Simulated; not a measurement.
# H2S + C3H8Al radical: a complex and its separated parts, part 2 of 3

Gaussian basis. Earlier steps stand in the parts before.

## 9. PBE0-D4/def2-TZVPP

The inputs:

parta/in.yaml

```yaml
crystal:
  periodic: [false, false, false]
  atoms:
    - {symbol: H, position_ang: [-1.682730, -2.018737, -0.868018]}
    - {symbol: S, position_ang: [-1.958400, -1.166308, 0.130406]}
    - {symbol: H, position_ang: [-1.541614, -2.037357, 1.061557]}
basis:
  gaussian: {orbitals: def2-TZVPP}
hamiltonian: {xc: pbe0, dispersion: d4}
output: {orbitals: {seedname: orbitals}}
```

partb/in.yaml

```yaml
crystal:
  periodic: [false, false, false]
  atoms:
    - {symbol: C, position_ang: [1.443807, -1.400525, -0.121573]}
    - {symbol: Al, position_ang: [0.499680, 0.283854, -0.033482]}
    - {symbol: C, position_ang: [0.163066, 1.114053, 1.705297]}
    - {symbol: C, position_ang: [-0.084050, 1.152261, -1.686057]}
    - {symbol: H, position_ang: [1.677303, -1.926904, -1.047004]}
    - {symbol: H, position_ang: [1.809372, -1.946815, 0.747877]}
    - {symbol: H, position_ang: [-0.884873, 1.413284, 1.811356]}
    - {symbol: H, position_ang: [0.411700, 0.460763, 2.545490]}
    - {symbol: H, position_ang: [0.754377, 2.030067, 1.818025]}
    - {symbol: H, position_ang: [0.499504, 2.061322, -1.872121]}
    - {symbol: H, position_ang: [0.023120, 0.511893, -2.565275]}
    - {symbol: H, position_ang: [-1.130463, 1.468947, -1.626477]}
basis:
  gaussian: {orbitals: def2-TZVPP}
magnetization: {spin_polarized: true, initial_magnetization: 1}
hamiltonian: {xc: pbe0, dispersion: d4}
output: {orbitals: {seedname: orbitals}}
```

Each run has its own folder and the same command.

The run is started by

```console
$ dft run in.yaml --threads 5 --pin off --events-out ev --progress --plain --max-ram 66560MiB --backend cpu
```

Log of parta, shortened:

```text
Functional definition: PBE0
  name "PBE0"
  cite "Adamo & Barone, J. Chem. Phys. 110, 6158 (1999) doi:10.1063/1.478522"
  cite "Perdew, Burke & Ernzerhof, Phys. Rev. Lett. 77, 3865 (1996) doi:10.1103/PhysRevLett.77.3865"
  parent pbe
[...]
433 factors; their error is unknown
[...]
mean field -10864.48423089 eV, -399.2624312732 hartree, gradient 4.8e-6 eV, S^2 0.000000; 0 other end points of the search recorded, 0 dependent functions left out
reference -10864.48424751 eV, -399.2624318839 hartree; 9, 9 occupied and 61, 61 virtual orbitals, 433 factors
Total energy: -10864.49642726 eV, -399.2628794815 hartree
```

Log of partb, shortened:

```text
[... 5 set-up lines as earlier in the session ...]
[...]
1312 factors; their error is unknown
[...]
mean field -9831.61414655 eV, -361.3051557781 hartree, gradient 1.3e-5 eV, S^2 0.753848; 0 other end points of the search recorded, 0 dependent functions left out
reference -9831.61418337 eV, -361.3051571315 hartree; 20, 19 occupied and 227, 228 virtual orbitals, 1312 factors
Total energy: -9831.77504542 eV, -361.3110687026 hartree
```

Times: 0.46 s (parta), 6.5 s (partb) on 5 threads of AMD EPYC 7R13, shared host; peak memory 0.75 GiB.

## 10. B3LYP-D4/def2-TZVPP

Each input of step 9 (parta, partb) changes in the same lines:

```diff
-hamiltonian: {xc: pbe0, dispersion: d4}
-output: {orbitals: {seedname: orbitals}}
+hamiltonian: {xc: {name: B3LYP}, dispersion: d4}
```

One command serves all of them, each in its own folder.

The run is started by

```console
$ dft run in.yaml --threads 5 --pin off --events-out ev --progress --plain --max-ram 66560MiB --backend cpu
```

Log of parta, shortened:

```text
Functional definition: B3LYP
  name "B3LYP"
  cite "Stephens, Devlin, Chabalowski & Frisch, J. Phys. Chem. 98, 11623 (1994) doi:10.1021/j100096a001"
[... 2 set-up lines as earlier in the session ...]
  cite "Vosko, Wilk & Nusair, Can. J. Phys. 58, 1200 (1980) doi:10.1139/p80-159"
[...]
414 factors; their error is unknown
[...]
mean field -10868.95565616 eV, -399.4267531210 hartree, gradient 4.0e-6 eV, S^2 0.000000; 0 other end points of the search recorded, 0 dependent functions left out
reference -10868.95581389 eV, -399.4267589175 hartree; 9, 9 occupied and 61, 61 virtual orbitals, 414 factors
Total energy: -10868.98024956 eV, -399.4276569118 hartree
```

partb printed, shortened:

```text
[... 6 set-up lines as earlier in the session ...]
[...]
1305 factors; their error is unknown
[...]
mean field -9839.85006912 eV, -361.6078203501 hartree, gradient 5.6e-5 eV, S^2 0.752922; 0 other end points of the search recorded, 0 dependent functions left out
reference -9839.85038303 eV, -361.6078318862 hartree; 20, 19 occupied and 227, 228 virtual orbitals, 1305 factors
Total energy: -9840.15192810 eV, -361.6189134632 hartree
```

Wall times: 0.45 s (parta), 6.5 s (partb) on 5 threads of AMD EPYC 7R13, shared host; peak memory 0.76 GiB.

## 11. r2SCAN0-D4/def2-TZVPP

The same edit goes into each in.yaml of step 10 (parta, partb):

```diff
-hamiltonian: {xc: {name: B3LYP}, dispersion: d4}
+hamiltonian: {xc: {name: r2SCAN0}, dispersion: d4}
```

The same command starts each run, in its folder.

The run is started by

```console
$ dft run in.yaml --threads 5 --pin off --events-out ev --progress --plain --max-ram 66560MiB --backend cpu
```

parta printed, shortened:

```text
Functional definition: r2SCAN0
  name "r2SCAN0"
  cite "Bursch, Neugebauer, Ehlert & Grimme, J. Chem. Phys. 156, 134105 (2022) doi:10.1063/5.0086040"
[... 3 set-up lines as earlier in the session ...]
[...]
433 factors; their error is unknown
[...]
mean field -10867.41041703 eV, -399.3699666306 hartree, gradient 1.2e-5 eV, S^2 0.000000; 0 other end points of the search recorded, 0 dependent functions left out
reference -10867.41042237 eV, -399.3699668269 hartree; 9, 9 occupied and 61, 61 virtual orbitals, 433 factors
Total energy: -10867.41428050 eV, -399.3701086105 hartree
```

Output in partb, shortened:

```text
[... 6 set-up lines as earlier in the session ...]
[...]
1312 factors; their error is unknown
[...]
mean field -9835.79552054 eV, -361.4588184382 hartree, gradient 6.6e-5 eV, S^2 0.755754; 0 other end points of the search recorded, 0 dependent functions left out
reference -9835.79553346 eV, -361.4588189130 hartree; 20, 19 occupied and 227, 228 virtual orbitals, 1312 factors
Total energy: -9835.85290191 eV, -361.4609271647 hartree
```

They took 0.76 s (parta), 8.1 s (partb) on 5 threads of AMD EPYC 7R13, shared host; peak memory 0.82 GiB.

## 12. BHLYP-D4/def2-TZVPP

Each input of step 11 (parta, partb) changes in the same lines:

```diff
-hamiltonian: {xc: {name: r2SCAN0}, dispersion: d4}
+hamiltonian: {xc: {name: BHLYP}, dispersion: d4}
```

Each run has its own folder and the same command.

The run is started by

```console
$ dft run in.yaml --threads 5 --pin off --events-out ev --progress --plain --max-ram 66560MiB --backend cpu
```

Log of parta, shortened:

```text
Functional definition: BHLYP
  name "BHLYP"
  cite "Becke, J. Chem. Phys. 98, 1372 (1993) doi:10.1063/1.464304"
[... 2 set-up lines as earlier in the session ...]
[...]
453 factors; their error is unknown
[...]
mean field -10868.25155046 eV, -399.4008777137 hartree, gradient 1.3e-5 eV, S^2 0.000000; 0 other end points of the search recorded, 0 dependent functions left out
reference -10868.25165716 eV, -399.4008816351 hartree; 9, 9 occupied and 61, 61 virtual orbitals, 453 factors
Total energy: -10868.26798461 eV, -399.4014816579 hartree
```

partb printed, shortened:

```text
[... 5 set-up lines as earlier in the session ...]
[...]
1440 factors; their error is unknown
[...]
mean field -9836.91246560 eV, -361.4998654121 hartree, gradient 2.3e-5 eV, S^2 0.753801; 0 other end points of the search recorded, 0 dependent functions left out
reference -9836.91267528 eV, -361.4998731175 hartree; 20, 19 occupied and 227, 228 virtual orbitals, 1440 factors
Total energy: -9837.14782263 eV, -361.5085146236 hartree
```

They took 0.65 s (parta), 6.5 s (partb) on 5 threads of AMD EPYC 7R13, shared host; peak memory 0.78 GiB.

## 13. CAM-B3LYP-D4/def2-TZVPP

Each input of step 12 (parta, partb) changes in the same lines:

```diff
-hamiltonian: {xc: {name: BHLYP}, dispersion: d4}
+hamiltonian: {xc: {name: CAM-B3LYP}, dispersion: d4}
```

One command serves all of them, each in its own folder.

The run is started by

```console
$ dft run in.yaml --threads 5 --pin off --events-out ev --progress --plain --max-ram 66560MiB --backend cpu
```

parta printed, shortened:

```text
Functional definition: CAM-B3LYP
  name "CAM-B3LYP"
  cite "Yanai, Tew & Handy, Chem. Phys. Lett. 393, 51 (2004) doi:10.1016/j.cplett.2004.06.011"
  cite "Iikura, Tsuneda, Yanai & Hirao, J. Chem. Phys. 115, 3540 (2001) doi:10.1063/1.1383587"
[... 2 set-up lines as earlier in the session ...]
[...]
  # Exact exchange under (alpha + beta erf(omega r))/r, Becke's under what is left of 1/r.
[...]
414 factors; their error is unknown
87 factors; integrals over basis functions are off by at most 9.9e-5 eV
[...]
mean field -10868.61806310 eV, -399.4143468051 hartree, gradient 1.9e-5 eV, S^2 0.000000; 0 other end points of the search recorded, 0 dependent functions left out
reference -10868.61814019 eV, -399.4143496380 hartree; 9, 9 occupied and 61, 61 virtual orbitals, 414 factors
Total energy: -10868.63009569 eV, -399.4147889943 hartree
```

Log of partb, shortened:

```text
[... 6 set-up lines as earlier in the session ...]
[...]
  # Exact exchange under (alpha + beta erf(omega r))/r, Becke's under what is left of 1/r.
[...]
1300 factors; their error is unknown
357 factors; integrals over basis functions are off by at most 1.2e-5 eV
[...]
mean field -9837.05791247 eV, -361.5052104858 hartree, gradient 1.5e-5 eV, S^2 0.752957; 0 other end points of the search recorded, 0 dependent functions left out
reference -9837.05806522 eV, -361.5052160993 hartree; 20, 19 occupied and 227, 228 virtual orbitals, 1300 factors
Total energy: -9837.22198213 eV, -361.5112399348 hartree
```

Wall times: 0.55 s (parta), 8 s (partb) on 5 threads of AMD EPYC 7R13, shared host; peak memory 0.89 GiB.

## 14. wB97X-V/def2-TZVPP

The same edit goes into each in.yaml of step 13 (parta, partb):

```diff
-hamiltonian: {xc: {name: CAM-B3LYP}, dispersion: d4}
+hamiltonian: {xc: {name: wB97X-V}}
```

One command serves all of them, each in its own folder.

The run is started by

```console
$ dft run in.yaml --threads 5 --pin off --events-out ev --progress --plain --max-ram 66560MiB --backend cpu
```

parta printed, shortened:

```text
Functional definition: wB97X-V
  name "wB97X-V"
  cite "Mardirossian & Head-Gordon, Phys. Chem. Chem. Phys. 16, 9904 (2014) doi:10.1039/C3CP54374A"
[... 2 set-up lines as earlier in the session ...]
[...]
      + integral(e_c_pw_opposite_spin*poly(b97_u_opposite, cos0, cos1)) + vv10(b, c)
409 factors; their error is unknown
87 factors; integrals over basis functions are off by at most 4.4e-5 eV
[...]
mean field -10866.66386816 eV, -399.3425314656 hartree, gradient 7.8e-5 eV, S^2 0.000000; 0 other end points of the search recorded, 0 dependent functions left out
reference -10866.66386700 eV, -399.3425314228 hartree; 9, 9 occupied and 61, 61 virtual orbitals, 409 factors
Total energy: -10866.66386700 eV, -399.3425314228 hartree
```

Output in partb, shortened:

```text
[... 5 set-up lines as earlier in the session ...]
[...]
      + integral(e_c_pw_opposite_spin*poly(b97_u_opposite, cos0, cos1)) + vv10(b, c)
1300 factors; their error is unknown
348 factors; integrals over basis functions are off by at most 1.1e-5 eV
[...]
mean field -9836.78943855 eV, -361.4953442512 hartree, gradient 7.0e-5 eV, S^2 0.752502; 0 other end points of the search recorded, 0 dependent functions left out
reference -9836.78943671 eV, -361.4953441839 hartree; 20, 19 occupied and 227, 228 virtual orbitals, 1300 factors
Total energy: -9836.78943671 eV, -361.4953441839 hartree
```

They took 0.91 s (parta), 9.5 s (partb) on 5 threads of AMD EPYC 7R13, shared host; peak memory 1 GiB.

## 15. wB97M-V/def2-TZVPP

Each input of step 14 (parta, partb) changes in the same lines:

```diff
-hamiltonian: {xc: {name: wB97X-V}}
+hamiltonian: {xc: {name: wB97M-V}}
```

Each run has its own folder and the same command.

The run is started by

```console
$ dft run in.yaml --threads 5 --pin off --events-out ev --progress --plain --max-ram 66560MiB --backend cpu
```

parta printed, shortened:

```text
Functional definition: wB97M-V
  name "wB97M-V"
  cite "Mardirossian & Head-Gordon, J. Chem. Phys. 144, 214110 (2016) doi:10.1063/1.4952647"
[... 2 set-up lines as earlier in the session ...]
  # Of w^i u^j: cxij and so on, Table III.
[...]
  gx(w, u) = 1 - cx + cx01*u + cx10*w
[...]
      + integral(e_c_pw_mod_opposite_spin*gos(b97_w_opposite, b97_u_opposite)) + vv10(b, c)
409 factors; their error is unknown
87 factors; integrals over basis functions are off by at most 4.4e-5 eV
[...]
mean field -10867.51054999 eV, -399.3736464490 hartree, gradient 7.8e-6 eV, S^2 0.000000; 0 other end points of the search recorded, 0 dependent functions left out
reference -10867.51057816 eV, -399.3736474843 hartree; 9, 9 occupied and 61, 61 virtual orbitals, 409 factors
Total energy: -10867.51057816 eV, -399.3736474843 hartree
```

Log of partb, shortened:

```text
[... 5 set-up lines as earlier in the session ...]
  # Of w^i u^j: cxij and so on, Table III.
[...]
  gx(w, u) = 1 - cx + cx01*u + cx10*w
[...]
      + integral(e_c_pw_mod_opposite_spin*gos(b97_w_opposite, b97_u_opposite)) + vv10(b, c)
1284 factors; their error is unknown
348 factors; integrals over basis functions are off by at most 1.1e-5 eV
[...]
mean field -9836.26963405 eV, -361.4762417881 hartree, gradient 7.9e-5 eV, S^2 0.752549; 0 other end points of the search recorded, 0 dependent functions left out
reference -9836.26968832 eV, -361.4762437826 hartree; 20, 19 occupied and 227, 228 virtual orbitals, 1284 factors
Total energy: -9836.26968832 eV, -361.4762437826 hartree
```

Wall times: 1.3 s (parta), 10 s (partb) on 5 threads of AMD EPYC 7R13, shared host; peak memory 1.1 GiB.

## 16. B2PLYP/def2-TZVPP

Each input of step 15 (parta, partb) changes in the same lines:

```diff
-hamiltonian: {xc: {name: wB97M-V}}
+hamiltonian: {xc: {name: B2PLYP}}
```

One command serves all of them, each in its own folder.

The run is started by

```console
$ dft run in.yaml --threads 5 --pin off --events-out ev --progress --plain --max-ram 66560MiB --backend cpu
```

parta printed, shortened:

```text
Functional definition: B2PLYP
  name "B2PLYP"
  cite "Grimme, J. Chem. Phys. 124, 034108 (2006) doi:10.1063/1.2148954"
[... 2 set-up lines as earlier in the session ...]
[...]
386 factors; integrals over basis functions are off by at most 7.9e-4 eV
[...]
mean field -10863.10102054 eV, -399.2115992306 hartree, gradient 3.7e-6 eV, S^2 0.000000; 0 other end points of the search recorded, 0 dependent functions left out
5 core orbitals not correlated: weight in the atoms' cores, before any rotation towards them, 1.000 or more for the frozen orbitals, at most 0.000 for the correlated occupied ones
reference -10863.10112044 eV, -399.2116029018 hartree; 4, 4 occupied and 61, 61 virtual orbitals, 386 factors
second order -6.35692233 eV of doubles, -0.00000000 eV of singles
Total energy: -10864.81748947 eV, -399.2746783003 hartree
```

partb printed, shortened:

```text
[... 5 set-up lines as earlier in the session ...]
[...]
1412 factors; integrals over basis functions are off by at most 1.3e-3 eV
[...]
mean field -9827.28279459 eV, -361.1459815295 hartree, gradient 6.0e-6 eV, S^2 0.754599; 0 other end points of the search recorded, 0 dependent functions left out
8 core orbitals not correlated: weight in the atoms' cores, before any rotation towards them, 1.000 or more for the frozen orbitals, at most 0.000 for the correlated occupied ones
reference -9827.28299154 eV, -361.1459887674 hartree; 12, 11 occupied and 227, 228 virtual orbitals, 1412 factors
second order -19.18950003 eV of doubles, -0.00000000 eV of singles
Total energy: -9832.46415655 eV, -361.3363930696 hartree
```

Times: 0.71 s (parta), 8 s (partb) on 5 threads of AMD EPYC 7R13, shared host; peak memory 0.72 GiB.

## 17. PBE-QIDH/def2-TZVPP

Each input of step 16 (parta, partb) changes in the same lines:

```diff
-hamiltonian: {xc: {name: B2PLYP}}
+hamiltonian: {xc: {name: PBE-QIDH}}
```

One command serves all of them, each in its own folder.

The run is started by

```console
$ dft run in.yaml --threads 5 --pin off --events-out ev --progress --plain --max-ram 66560MiB --backend cpu
```

Log of parta, shortened:

```text
Functional definition: PBE-QIDH
  name "PBE-QIDH"
  cite "Brémond, Sancho-García, Pérez-Jiménez & Adamo, J. Chem. Phys. 141, 031101 (2014) doi:10.1063/1.4890314"
[... 1 set-up line as earlier in the session ...]
[...]
386 factors; integrals over basis functions are off by at most 7.9e-4 eV
[...]
mean field -10860.20495888 eV, -399.1051709275 hartree, gradient 1.1e-6 eV, S^2 0.000000; 0 other end points of the search recorded, 0 dependent functions left out
5 core orbitals not correlated: weight in the atoms' cores, before any rotation towards them, 1.000 or more for the frozen orbitals, at most 0.000 for the correlated occupied ones
reference -10860.20496566 eV, -399.1051711767 hartree; 4, 4 occupied and 61, 61 virtual orbitals, 386 factors
second order -5.89920262 eV of doubles, -0.00000000 eV of singles
Total energy: -10862.17136653 eV, -399.1774350760 hartree
```

Log of partb, shortened:

```text
[... 4 set-up lines as earlier in the session ...]
[...]
1412 factors; integrals over basis functions are off by at most 1.3e-3 eV
[...]
mean field -9822.80419706 eV, -360.9813961060 hartree, gradient 7.8e-6 eV, S^2 0.756045; 0 other end points of the search recorded, 0 dependent functions left out
8 core orbitals not correlated: weight in the atoms' cores, before any rotation towards them, 1.000 or more for the frozen orbitals, at most 0.000 for the correlated occupied ones
reference -9822.80421162 eV, -360.9813966413 hartree; 12, 11 occupied and 227, 228 virtual orbitals, 1412 factors
second order -17.81095666 eV of doubles, -0.00000000 eV of singles
Total energy: -9828.74119718 eV, -361.1995768361 hartree
```

They took 0.81 s (parta), 8.5 s (partb) on 5 threads of AMD EPYC 7R13, shared host; peak memory 0.72 GiB.

(Continued in part 3 of 3.)
